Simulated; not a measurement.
**Tl: superlattices**

Aim: for Tl, find the formation energy and gap of short-period superlattices.

Computed with an electronic-structure code (DFT PBE, scalar-relativistic, plane waves, PAW, unless a step's input says otherwise).

4 further runs of the same task are left out: 1 that didn't finish, 3 set aside as unsound or not needed.

### 1 The system as given

The structure is hexagonal, space group P6_3/mmc (No. 194). Conventional cell: a = 3.639 Å, b = 3.639 Å, c = 5.488 Å, α = 90.00°, β = 90.00°, γ = 120.00°. Tl (site symmetry -6m2) is surrounded by 12 Tl at 3.46 to 3.64 Å.

Coordinates:

```cif
data_structure
_symmetry_space_group_name_H-M 'P6_3/mmc'
_symmetry_Int_Tables_number 194
_cell_length_a 3.6394
_cell_length_b 3.6394
_cell_length_c 5.4878
_cell_angle_alpha 90.000
_cell_angle_beta 90.000
_cell_angle_gamma 120.000
_cell_volume 62.95
loop_
_atom_site_label
_atom_site_type_symbol
_atom_site_symmetry_multiplicity
_atom_site_Wyckoff_symbol
_atom_site_fract_x
_atom_site_fract_y
_atom_site_fract_z
_atom_site_occupancy
Tl1 Tl 2 c 0.33333 0.66667 0.25000 1
```

It is the result of an earlier relaxation at this level (volume 31.47 Å³/atom; gap on the mesh: none (metal)).

### 2 The second end member

Zr is put into the same structure and relaxed.

The cell holds 2 Zr: a = 3.399 Å, b = 3.399 Å, c = 5.125 Å, α = 90.00°, β = 90.00°, γ = 120.00°.

### 3 Quick check of gap, pressure and forces (Zr)

input.yaml reads:

```yaml
crystal:
  lattice:
    - [3.3991129378, 0.0, 0.0]
    - [-1.6995564689, 2.9437181544, 0.0]
    - [0.0, 0.0, 5.125471027]
  atoms:
    - { symbol: Zr, position: [0.3333333333, 0.6666666667, 0.25] }
    - { symbol: Zr, position: [0.6666666667, 0.3333333333, 0.75] }
basis:
  ecutwfc: 420
kpoints:
  mp_grid: { grid: [6, 6, 4] }
hamiltonian:
  xc: pbe
scf:
  occupations: { method: gaussian, width: 0.1 }
output:
  forces: true
  stress: true
  eigenvalues: true
```

Launch:

```
$ dft run input.yaml --threads 2 --pin off --max-ram 5120MiB --backend cpu --events-out ev --progress --plain --runs-dir out
```

Output, shortened:

```text
Warning: RAYON_NUM_THREADS=2 ignored (pool sized by the plan → 2); use --threads N
[...]
Pseudopotentials: kind: paw
Pseudopotential: Zr, paw, valence charge 12, recommended cutoff 420 eV (normal), Zr.paw
Functional definition: PBE
[...]
Crystal: 2 atoms, lattice volume = 51.286 Å³
Basis set: ecut = 420 eV, 1001 PW (Γ), exchange–correlation on 48×48×72 points (8 copies of the dense FFT grid, shifted against one another)
Bands: 16, of which v1, the nominal top of the filled ones, is band 12 counted from 1 (11 counted from 0)
Symmetry: 24 space group operations
Space group: P63/mmc (ITA 194), of the structure as read, at distance tolerance 3.7e-5 Å
k-points: 21 of 144
[...]
SCF converged after 6 iterations
Free energy (F): -8367.528220 eV
[...]
E sigma→0 (E₀):  -8367.521115 eV
Entropy (-TS):   -0.014211 eV (-7.105 meV/atom)
Fermi energy:    12.570768 eV
[...]
--- Forces (eV/Å), atoms counted from 1 ---
  atom   1  Zr    -0.00000000    -0.00000000     0.00000000
  atom   2  Zr     0.00000000     0.00000000    -0.00000000
[...]
--- Stress (GPa, compression-positive) ---
       -8.572138       0.000000       0.000000
        0.000000      -8.572138       0.000000
        0.000000       0.000000      -4.983708
  P = ⅓ Tr σ = -7.3760 GPa (-73.760 kbar)
--- Band table (eV; the first three rows and the last of 21) ---
  k-point 0: bands = ["-36.5331", "-36.4070", "-14.9561", "-14.3079", "-14.3079", "-14.1686", "-14.1686", "-14.1389", "7.0492", "9.7667", "13.2572", "13.2572", "13.7752", "13.8752", "13.9742", "13.9742"]
[...]
```

Wall time 0.61 s (2 threads of Arm Neoverse V1, shared host); peak memory 0.29 GiB.

From the probe: pressure -7.4 GPa, largest force 0.00 eV/Å, gap on this mesh none (metal). By this gap the next run takes a mesh of 12×12×8.

### 4 The relaxation (Zr)

Changes to input.yaml since step 3:

```diff
@@ -11,3 +11,3 @@
 kpoints:
-  mp_grid: { grid: [6, 6, 4] }
+  mp_grid: { grid: [12, 12, 8] }
 hamiltonian:
@@ -20 +20,6 @@
   eigenvalues: true
+relax:
+  adjacent_minimum: "off"
+  f_tol: 0.005
+  max_steps: 80
+  cell: { stress_tol: 0.05 }
```

Launch:

```
$ dft run input.yaml --threads 2 --pin off --max-ram 5120MiB --backend cpu --events-out ev --progress --plain --runs-dir out
```

Output:

```text
Warning: RAYON_NUM_THREADS=2 ignored (pool sized by the plan → 2); use --threads N
Engine: dft, aarch64-unknown-linux-gnu
[... 3 set-up lines as earlier in the session ...]
  parameter kappa = 0.804
  parameter beta = 0.06672455060314922
  exchange = pbe_x(kappa = kappa, mu = beta*pi^2/3)
  correlation = pbe_c(beta = beta)
Crystal: 2 atoms, lattice volume = 51.286 Å³
Basis set: ecut = 420 eV, 1001 PW (Γ), exchange–correlation on 48×48×72 points (8 copies of the dense FFT grid, shifted against one another)
Bands: 16, of which v1, the nominal top of the filled ones, is band 12 counted from 1 (11 counted from 0)
[... 2 set-up lines as earlier in the session ...]
k-points: 95 of 1152
Non-local potential: Zr, projectors of the file, l = 0: 3, l = 1: 2, l = 2: 2, l = 3: 2
PAW form: soft (Blöchl's): semilocal exchange-correlation on the pseudo side does not see the compensation charge
PAW one-centre angular grid: Zr, 590 points (default); XC on 64 Gauss nodes
Initial density: superposition of atomic densities (neutral atoms: chi_scale 0, normalization atom), corrected by the library's trained network
Initial wavefunctions: pseudopotential atomic-orbital guess
Functional: x = pbe(κ = 0.804, μ = 0.2195149727645171), c = pbe(β = 0.06672455060314922)
SCF iter   1: F=—  HF=-8367.543239 eV  |F-HF|=—  |Δ(HF+E_count)|=         —  Δρ=4.20e-3  dr2=6.93e-3  ethr=1.77e-3  ⟨swp⟩=4.7  Hψ=6415  notcnv=0
preconditioner: auto → none  [metal: Δε(μ)=0.028 eV  Ē_g=2.900 eV  σ=0.100 eV  W_gap=0.16  n_scr=8 (ndim 8)  ℏωp=14.7 eV  f_vac=0.000  D(μ)=1.79/eV (n_scr^D=22)  sad-step TF]
SCF iter   2: F=—  HF=-8367.540732 eV  |F-HF|=—  |Δ(HF+E_count)|=   2.51e-3  Δρ=2.42e-3  dr2=2.57e-3  ethr=2.89e-5  ⟨swp⟩=1.2  Hψ=2417  notcnv=0
SCF iter   3: F=—  HF=-8367.540334 eV  |F-HF|=—  |Δ(HF+E_count)|=   3.98e-4  Δρ=3.11e-4  dr2=2.89e-5  ethr=1.07e-5  ⟨swp⟩=2.3  Hψ=2126  notcnv=0
SCF iter   4: F=—  HF=-8367.540319 eV  |F-HF|=—  |Δ(HF+E_count)|=   1.50e-5  Δρ=6.34e-5  dr2=1.49e-6  ethr=1.21e-7  ⟨swp⟩=2.1  Hψ=2529  notcnv=0
iter 5 did not close the SCF: its close was put off for the readings that it lacked (scf_convergence_deferred on its scf_iter line)
SCF iter   5: F=-8367.540319 eV  HF=-8367.540319 eV  |F-HF|=1.62e-8  |Δ(HF+E_count)|=   2.67e-7  Δρ=1.46e-5  dr2=3.96e-8  ethr=6.20e-9  ⟨swp⟩=3.0  Hψ=2725  notcnv=0
SCF iter   6: F=-8367.540319 eV  HF=-8367.540319 eV  |F-HF|=4.77e-10  |Δ(HF+E_count)|=   1.78e-8  Δρ=2.32e-6  dr2=1.69e-9  ethr=1.65e-10  ⟨swp⟩=2.1  Hψ=4858  notcnv=0
SCF 1 converged in 6 iterations: F = -8367.540319 eV  dr2 = 1.69e-9
relax step   1: F+E_penalty+E_count = -8367.54031906 eV  Δ(F+E_penalty+E_count) = +0.000e0 eV  max|allowed force component| = 6.245e-17 eV/Å  Δτ_max = 0.0000 Å  P = -7.198 GPa  Ω = 51.286 Å³  (6 SCF iters, dr2 threshold 1.00e-7 eV, accepted)
Crystal: 2 atoms, lattice volume = 45.510 Å³
Basis set: ecut = 420 eV, 905 PW (Γ), exchange–correlation on 48×48×72 points (8 copies of the dense FFT grid, shifted against one another)
Initial density: handed on by an earlier stage of this run
Initial wavefunctions: those handed on with the density
iter 1 solved again at ethr=4.77e-6 eV; its pass at ethr=3.10e-3 eV (dr2=1.15e-3 eV) is discarded
SCF iter   1: F=—  HF=-8367.657289 eV  |F-HF|=—  |Δ(HF+E_count)|=         —  Δρ=2.22e-3  dr2=1.21e-3  ethr=4.77e-6  ⟨swp⟩=2.0  Hψ=11171  notcnv=0
preconditioner: auto → none  [metal: Δε(μ)=0.030 eV  Ē_g=3.210 eV  σ=0.100 eV  W_gap=0.16  n_scr=8 (ndim 8)  ℏωp=15.6 eV  f_vac=0.000  D(μ)=1.71/eV (n_scr^D=22)]
SCF iter   2: F=—  HF=-8367.657350 eV  |F-HF|=—  |Δ(HF+E_count)|=   6.05e-5  Δρ=9.56e-4  dr2=1.73e-4  ethr=4.77e-6  ⟨swp⟩=3.0  Hψ=2679  notcnv=0
SCF iter   3: F=—  HF=-8367.657467 eV  |F-HF|=—  |Δ(HF+E_count)|=   1.17e-4  Δρ=1.89e-4  dr2=6.20e-6  ethr=7.19e-7  ⟨swp⟩=2.0  Hψ=2655  notcnv=0
iter 4 did not close the SCF: its close was put off for the readings that it lacked (scf_convergence_deferred on its scf_iter line)
SCF iter   4: F=-8367.657473 eV  HF=-8367.657473 eV  |F-HF|=1.40e-8  |Δ(HF+E_count)|=   6.47e-6  Δρ=1.35e-5  dr2=2.90e-8  ethr=2.58e-8  ⟨swp⟩=2.6  Hψ=2426  notcnv=0
iter 5 did not close the SCF: its close was put off for the readings that it lacked (scf_convergence_deferred on its scf_iter line)
SCF iter   5: F=-8367.657473 eV  HF=-8367.657473 eV  |F-HF|=2.71e-10  |Δ(HF+E_count)|=   1.07e-8  Δρ=1.60e-6  dr2=3.69e-10  ethr=1.21e-10  ⟨swp⟩=2.4  Hψ=2642  notcnv=0
SCF iter   6: F=-8367.657473 eV  HF=-8367.657473 eV  |F-HF|=1.82e-12  |Δ(HF+E_count)|=  3.20e-10  Δρ=1.91e-7  dr2=8.63e-12  ethr=1.54e-12  ⟨swp⟩=1.0  Hψ=4365  notcnv=0
SCF 2 converged in 6 iterations: F = -8367.657473 eV  dr2 = 8.63e-12
relax step   2: F+E_penalty+E_count = -8367.65747300 eV  Δ(F+E_penalty+E_count) = -1.172e-1 eV  max|allowed force component| = 4.510e-17 eV/Å  Δτ_max = 0.0000 Å  P = +2.817 GPa  Ω = 45.510 Å³  energy of the carried Pulay correction = +5.691e-4 eV  (6 SCF iters, dr2 threshold 2.00e-7 eV, accepted)
Crystal: 2 atoms, lattice volume = 46.828 Å³
Basis set: ecut = 420 eV, 929 PW (Γ), exchange–correlation on 48×48×72 points (8 copies of the dense FFT grid, shifted against one another)
iter 1 solved again at ethr=4.21e-7 eV; its pass at ethr=3.10e-3 eV (dr2=1.01e-4 eV) is discarded
SCF iter   1: F=—  HF=-8367.673122 eV  |F-HF|=—  |Δ(HF+E_count)|=         —  Δρ=6.70e-4  dr2=1.07e-4  ethr=4.21e-7  ⟨swp⟩=2.1  Hψ=11003  notcnv=0
preconditioner: auto → none  [metal: Δε(μ)=0.056 eV  Ē_g=3.126 eV  σ=0.100 eV  W_gap=0.30  n_scr=8 (ndim 8)  ℏωp=15.3 eV  f_vac=0.000  D(μ)=2.02/eV (n_scr^D=22)]
SCF iter   2: F=—  HF=-8367.673116 eV  |F-HF|=—  |Δ(HF+E_count)|=   6.10e-6  Δρ=2.90e-4  dr2=1.44e-5  ethr=4.21e-7  ⟨swp⟩=2.8  Hψ=2534  notcnv=0
SCF iter   3: F=—  HF=-8367.673125 eV  |F-HF|=—  |Δ(HF+E_count)|=   8.76e-6  Δρ=5.12e-5  dr2=3.74e-7  ethr=6.00e-8  ⟨swp⟩=2.3  Hψ=2132  notcnv=0
iter 4 did not close the SCF: its close was put off for the readings that it lacked (scf_convergence_deferred on its scf_iter line)
SCF iter   4: F=-8367.673125 eV  HF=-8367.673125 eV  |F-HF|=4.26e-9  |Δ(HF+E_count)|=   4.83e-7  Δρ=5.71e-6  dr2=7.69e-9  ethr=1.56e-9  ⟨swp⟩=2.4  Hψ=2267  notcnv=0
iter 5 did not close the SCF: its close was put off for the readings that it lacked (scf_convergence_deferred on its scf_iter line)
SCF iter   5: F=-8367.673125 eV  HF=-8367.673125 eV  |F-HF|=3.46e-11  |Δ(HF+E_count)|=   5.07e-9  Δρ=5.90e-7  dr2=8.06e-11  ethr=3.20e-11  ⟨swp⟩=2.1  Hψ=2605  notcnv=0
SCF iter   6: F=-8367.673125 eV  HF=-8367.673125 eV  |F-HF|=1.82e-12  |Δ(HF+E_count)|=  4.18e-11  Δρ=1.10e-7  dr2=3.94e-12  ethr=1.00e-12  ⟨swp⟩=1.2  Hψ=3781  notcnv=0
SCF 3 converged in 6 iterations: F = -8367.673125 eV  dr2 = 3.94e-12
relax step   3: F+E_penalty+E_count = -8367.67312546 eV  Δ(F+E_penalty+E_count) = -1.565e-2 eV  max|allowed force component| = 3.701e-17 eV/Å  Δτ_max = 0.0000 Å  P = -0.026 GPa  Ω = 46.828 Å³  energy of the carried Pulay correction = +4.283e-4 eV  (6 SCF iters, dr2 threshold 2.00e-7 eV, accepted)
Crystal: 2 atoms, lattice volume = 46.824 Å³
Basis set: ecut = 420 eV, 941 PW (Γ), exchange–correlation on 48×48×72 points (8 copies of the dense FFT grid, shifted against one another)
iter 1 solved again at ethr=8.62e-8 eV; its pass at ethr=3.10e-3 eV (dr2=2.07e-5 eV) is discarded
SCF iter   1: F=—  HF=-8367.674614 eV  |F-HF|=—  |Δ(HF+E_count)|=         —  Δρ=3.41e-4  dr2=2.35e-5  ethr=8.62e-8  ⟨swp⟩=2.5  Hψ=10858  notcnv=0
preconditioner: auto → Kerker (q_TF=auto, 2.441 Å⁻¹)  [metal: Δε(μ)=0.006 eV  Ē_g=3.127 eV  σ=0.100 eV  W_gap=0.04  n_scr=10 (ndim 8)  ℏωp=15.3 eV  f_vac=0.000  D(μ)=2.13/eV (n_scr^D=22)]
SCF iter   2: F=—  HF=-8367.674610 eV  |F-HF|=—  |Δ(HF+E_count)|=   4.45e-6  Δρ=1.95e-4  dr2=9.10e-6  ethr=8.62e-8  ⟨swp⟩=1.0  Hψ=1520  notcnv=0
SCF iter   3: F=-8367.674609 eV  HF=-8367.674609 eV  |F-HF|=1.43e-8  |Δ(HF+E_count)|=   7.24e-7  Δρ=1.68e-5  dr2=8.88e-8  ethr=8.33e-10  ⟨swp⟩=3.1  Hψ=5889  notcnv=0
SCF 4 converged in 3 iterations: F = -8367.674609 eV  dr2 = 8.88e-8
relax step   4: F+E_penalty+E_count = -8367.67460892 eV  Δ(F+E_penalty+E_count) = -1.483e-3 eV  max|allowed force component| = 5.551e-17 eV/Å  Δτ_max = 0.0000 Å  P = -0.039 GPa  Ω = 46.824 Å³  energy of the carried Pulay correction = +4.260e-4 eV  (3 SCF iters, dr2 threshold 2.00e-7 eV, accepted)
Crystal: 2 atoms, lattice volume = 46.802 Å³
iter 1 solved again at ethr=1.09e-8 eV; its pass at ethr=3.10e-3 eV (dr2=2.61e-6 eV) is discarded
SCF iter   1: F=—  HF=-8367.674719 eV  |F-HF|=—  |Δ(HF+E_count)|=         —  Δρ=1.10e-4  dr2=3.50e-6  ethr=1.09e-8  ⟨swp⟩=3.1  Hψ=10229  notcnv=0
preconditioner: auto → Kerker (q_TF=auto, 2.441 Å⁻¹)  [metal: Δε(μ)=0.008 eV  Ē_g=3.128 eV  σ=0.100 eV  W_gap=0.05  n_scr=10 (ndim 8)  ℏωp=15.4 eV  f_vac=0.000  D(μ)=2.16/eV (n_scr^D=22)]
SCF iter   2: F=—  HF=-8367.674716 eV  |F-HF|=—  |Δ(HF+E_count)|=   3.23e-6  Δρ=6.49e-5  dr2=1.40e-6  ethr=1.09e-8  ⟨swp⟩=1.0  Hψ=1520  notcnv=0
SCF iter   3: F=-8367.674715 eV  HF=-8367.674715 eV  |F-HF|=1.06e-9  |Δ(HF+E_count)|=   2.30e-7  Δρ=6.58e-6  dr2=1.41e-8  ethr=2.69e-10  ⟨swp⟩=3.0  Hψ=5828  notcnv=0
SCF 5 converged in 3 iterations: F = -8367.674715 eV  dr2 = 1.41e-8
relax step   5: F+E_penalty+E_count = -8367.67471529 eV  Δ(F+E_penalty+E_count) = -1.064e-4 eV  max|allowed force component| = 6.361e-17 eV/Å  Δτ_max = 0.0000 Å  P = -0.001 GPa  Ω = 46.802 Å³  energy of the carried Pulay correction = +4.275e-4 eV  (3 SCF iters, dr2 threshold 6.47e-8 eV, accepted)
Initial wavefunctions: pseudopotential atomic-orbital guess (no wavefunctions were taken with the density)
iter 1 solved again at ethr=6.01e-8 eV; its pass at ethr=3.10e-3 eV (dr2=1.44e-5 eV) is discarded
SCF iter   1: F=—  HF=-8367.674375 eV  |F-HF|=—  |Δ(HF+E_count)|=         —  Δρ=8.62e-5  dr2=3.65e-7  ethr=6.01e-8  ⟨swp⟩=3.5  Hψ=11338  notcnv=0
preconditioner: auto → Kerker (q_TF=auto, 2.441 Å⁻¹)  [metal: Δε(μ)=0.009 eV  Ē_g=3.129 eV  σ=0.100 eV  W_gap=0.05  n_scr=10 (ndim 8)  ℏωp=15.4 eV  f_vac=0.000  D(μ)=2.16/eV (n_scr^D=22)]
SCF iter   2: F=—  HF=-8367.674372 eV  |F-HF|=—  |Δ(HF+E_count)|=   2.70e-6  Δρ=4.51e-5  dr2=9.97e-8  ethr=1.52e-9  ⟨swp⟩=1.7  Hψ=2074  notcnv=0
SCF iter   3: F=—  HF=-8367.674372 eV  |F-HF|=—  |Δ(HF+E_count)|=   2.39e-7  Δρ=1.71e-6  dr2=1.00e-9  ethr=4.15e-10  ⟨swp⟩=2.1  Hψ=2600  notcnv=0
SCF iter   4: F=—  HF=-8367.674372 eV  |F-HF|=—  |Δ(HF+E_count)|=  9.46e-11  Δρ=3.72e-7  dr2=8.45e-11  ethr=4.18e-12  ⟨swp⟩=2.5  Hψ=2338  notcnv=0
SCF iter   5: F=-8367.674372 eV  HF=-8367.674372 eV  |F-HF|=3.64e-12  |Δ(HF+E_count)|=  1.09e-11  Δρ=5.85e-8  dr2=8.14e-13  ethr=1.00e-12  ⟨swp⟩=5.0  Hψ=5964  notcnv=0
SCF 6 converged in 5 iterations: F = -8367.674372 eV  dr2 = 8.14e-13
relax step   6: F+E_penalty+E_count = -8367.67437209 eV  Δ(F+E_penalty+E_count) = +3.432e-4 eV  max|allowed force component| = 4.857e-17 eV/Å  Δτ_max = 0.0000 Å  P = -0.005 GPa  Ω = 46.802 Å³  stress off target by 1.26e-2 GPa  SCF on the basis re-selected at this cell (its energy is not comparable with the rows above)  (5 SCF iters)
basis re-selected at this cell: Δ(F+E_penalty+E_count) = +3.432e-4 eV, ΔP = -0.004 GPa vs the last step (what re-selecting the basis moved, of the pressure what is left beyond the Pulay correction that the steps carried, after the strain that the cell walked since its last selection, with what the two solves' SCF thresholds leave and, on support functions, any second-order correction that the steps lacked; it is no measure of the basis error at this ecutwfc). This SCF's stress stands 1.26e-2 GPa from its target on what of the cell is left free (relax.cell.stress_tol is 5.00e-2 GPa) and its largest allowed force component is 4.86e-17 eV/Å (relax.f_tol is 5.00e-3 eV/Å): within both
SCF converged after 5 iterations
Free energy (F): -8367.674372 eV
Harris-Foulkes:  -8367.674372 eV  (|F-HF|=3.64e-12)
Internal energy: -8367.663563 eV  (E = F + TS)
E sigma→0 (E₀):  -8367.668968 eV
Entropy (-TS):   -0.010809 eV (-5.404 meV/atom)
Fermi energy:    13.924922 eV
--- Per-component energies (eV) ---
  E_band       = -195.823425
  E_kinetic    = 664.944419
  E_local      = -1258.476528  (includes V_loc(G=0)·N_el)
  E_nonlocal   = 160.998326
  E_hartree    = 389.492417
  E_xc         = -322.817355
  E_vxc        = -381.180951  (∫ρ·V_xc dr)
  E_paw        = -5908.220421  (= ΣΔE_a)
  E_vpaw       = -161.093561  (= ΣTr[D̂ρ^β])
  E_aug_tail   = 0.000049  (compensation charges beyond the density's cutoff)
  E_ewald      = -2093.584469
  E_smearing   = -0.010809  (= −TS)
  E_closure    = 0.000000  (closes the sum)
  Σ components = -8367.674372   (vs F -8367.674372, Δ=0.00e0)
--- Forces (eV/Å), atoms counted from 1 ---
  atom   1  Zr    -0.00000000     0.00000000     0.00000000
  atom   2  Zr    -0.00000000    -0.00000000    -0.00000000
  max |Σ_I F_I| component: 1.39e-17 eV/Å
--- Stress (GPa, compression-positive) ---
       -0.012611      -0.000000      -0.000000
       -0.000000      -0.012611       0.000000
       -0.000000       0.000000       0.009041
  P = ⅓ Tr σ = -0.0054 GPa (-0.054 kbar)
--- Band table (eV; the first three rows and the last of 95) ---
  k-point 0: bands = ["-34.9115", "-34.7613", "-13.4302", "-12.5738", "-12.5738", "-12.4443", "-12.4362", "-12.4362", "8.2834", "10.9057", "14.7873", "14.7873", "14.9102", "15.0559", "15.4693", "15.4693"]
  k-point 1: bands = ["-34.9058", "-34.7672", "-13.3950", "-12.5686", "-12.5686", "-12.4844", "-12.4415", "-12.4415", "8.4131", "10.8951", "14.7195", "14.7195", "14.8094", "14.8163", "15.3723", "15.3723"]
  k-point 2: bands = ["-34.8898", "-34.7837", "-13.2939", "-12.5976", "-12.5539", "-12.5539", "-12.4566", "-12.4566", "8.7848", "10.8096", "14.3173", "14.5424", "14.6214", "14.6214", "15.1426", "15.1426"]
  k-point 94: bands = ["-34.7428", "-34.7428", "-13.2022", "-13.2022", "-12.9751", "-12.9751", "-12.5998", "-12.5998", "12.4943", "12.4943", "12.6576", "12.6576", "13.8857", "13.8857", "15.9464", "15.9464"]
--- Relaxed structure (5 steps of the walk, 5 accepted, 1 SCFs on fresh bases) ---
  F+E_penalty+E_count = -8367.67437209 eV   max|allowed force component| = 4.857e-17 eV/Å   (the final SCF, on the basis selected at the relaxed cell)
  cell:  # Å, volume = 46.8021 Å³
    - [3.2347140807598938, 4.71336781547479e-33, 2.5579790451073127e-18]
    - [-1.6173570403799469, 2.801344567917296, -1.2789895225536562e-18]
    - [3.857137942585074e-18, 0.0, 5.164913518849984]
  atoms:
    - { symbol: Zr, position: [0.33333333333333326, 0.6666666666666665, 0.25] }
    - { symbol: Zr, position: [0.6666666666666666, 0.33333333333333326, 0.75] }
```

It took 12 s on 2 threads of Arm Neoverse V1, shared host; peak memory 0.37 GiB.

Relaxation path:

| step | energy from step 1 (eV/cell) | largest force component (eV/Å) | pressure (GPa) | volume (Å³) |
| --- | --- | --- | --- | --- |
| 1 | 0.0000 | 0.0000 | -7.20 | 51.29 |
| 2 | -0.1172 | 0.0000 | 2.82 | 45.51 |
| 3 | -0.1328 | 0.0000 | -0.03 | 46.83 |
| 4 | -0.1343 | 0.0000 | -0.04 | 46.82 |
| 5 | -0.1344 | 0.0000 | 0.00 | 46.80 |
| 6 | -0.1341 | 0.0000 | -0.01 | 46.80 |

Step 1 is the start. Step 6 repeats the geometry before on a plane-wave basis chosen anew for that cell, so the energy can jump there without any move; the table keeps such jumps.

| input's cell | before | after | change |
| --- | --- | --- | --- |
| a (Å) | 3.399 | 3.235 | -4.8 % |
| b (Å) | 3.399 | 3.235 | -4.8 % |
| c (Å) | 5.125 | 5.165 | +0.8 % |
| volume (Å³/atom) | 25.64 | 23.40 | -8.7 % |

### 5 A further run, with the input changed

Changes to input.yaml since step 4:

```diff
@@ -16,6 +16,8 @@
   occupations: { method: gaussian, width: 0.1 }
+  mixing: { algorithm: broyden, beta: 1.0, ndim: 1, preconditioner: none }
+  max_iter: 50
 output:
   forces: true
+  eigenvalues: true
   stress: true
-  eigenvalues: true
 relax:
```

Launch:

```
$ dft run input.yaml --threads 2 --pin off --max-ram 5120MiB --backend cpu --events-out ev --progress --plain --runs-dir out
```

Output, shortened:

```text
Warning: RAYON_NUM_THREADS=2 ignored (pool sized by the plan → 2); use --threads N
[...]
[... 3 set-up lines as earlier in the session ...]
[...]
Crystal: 2 atoms, lattice volume = 51.286 Å³
Basis set: ecut = 420 eV, 1001 PW (Γ), exchange–correlation on 48×48×72 points (8 copies of the dense FFT grid, shifted against one another)
[...]
  F+E_penalty+E_count = -8367.67437207 eV   max|allowed force component| = 6.650e-17 eV/Å   (the final SCF, on the basis selected at the relaxed cell)
  cell:  # Å, volume = 46.8021 Å³
    - [3.234719783831852, -1.0278372183278365e-34, 2.5580529448648632e-18]
    - [-1.617359891915926, 2.8013495069224916, -1.2790264724324328e-18]
    - [3.857249374912616e-18, -1.77126880856371e-33, 5.164898897114904]
  atoms:
    - { symbol: Zr, position: [0.33333333333333337, 0.6666666666666667, 0.25] }
    - { symbol: Zr, position: [0.6666666666666667, 0.33333333333333337, 0.7500000000000001] }
```

Wall time 12 s (2 threads of Arm Neoverse V1, shared host); peak memory 0.36 GiB.

### 6 Can this result be trusted?

The run converged and reported no error. That alone doesn't make the input a sound one.

In the input, scf.mixing.algorithm is broyden; scf.mixing.beta is 1.0; scf.mixing.ndim is 1; scf.mixing.preconditioner is none. What could go wrong: mixing too aggressive. No harm here: the energy lies within 1 meV an atom of the sound run's. Several mixing settings were changed at once, so this run can't tell how much each is to blame.

To undo it: delete scf.mixing.algorithm, scf.mixing.beta, scf.mixing.ndim and scf.mixing.preconditioner (the default then holds).

| run | ending | energy change | pressure (GPa) | gap (eV) | force (eV/Å) | cycles | time |
| --- | --- | --- | --- | --- | --- | --- | --- |
| step 4 | converged | 0 | 0.0 | 0.00 | 0.00 | - | 12 s |
| altered | converged | 0.0 meV/atom | 0.0 | 0.00 | 0.00 | - | 12 s |

The changed mixing doesn't alter the result here (within 0.5 meV/atom).

(Part 1 of 4 ends here.)
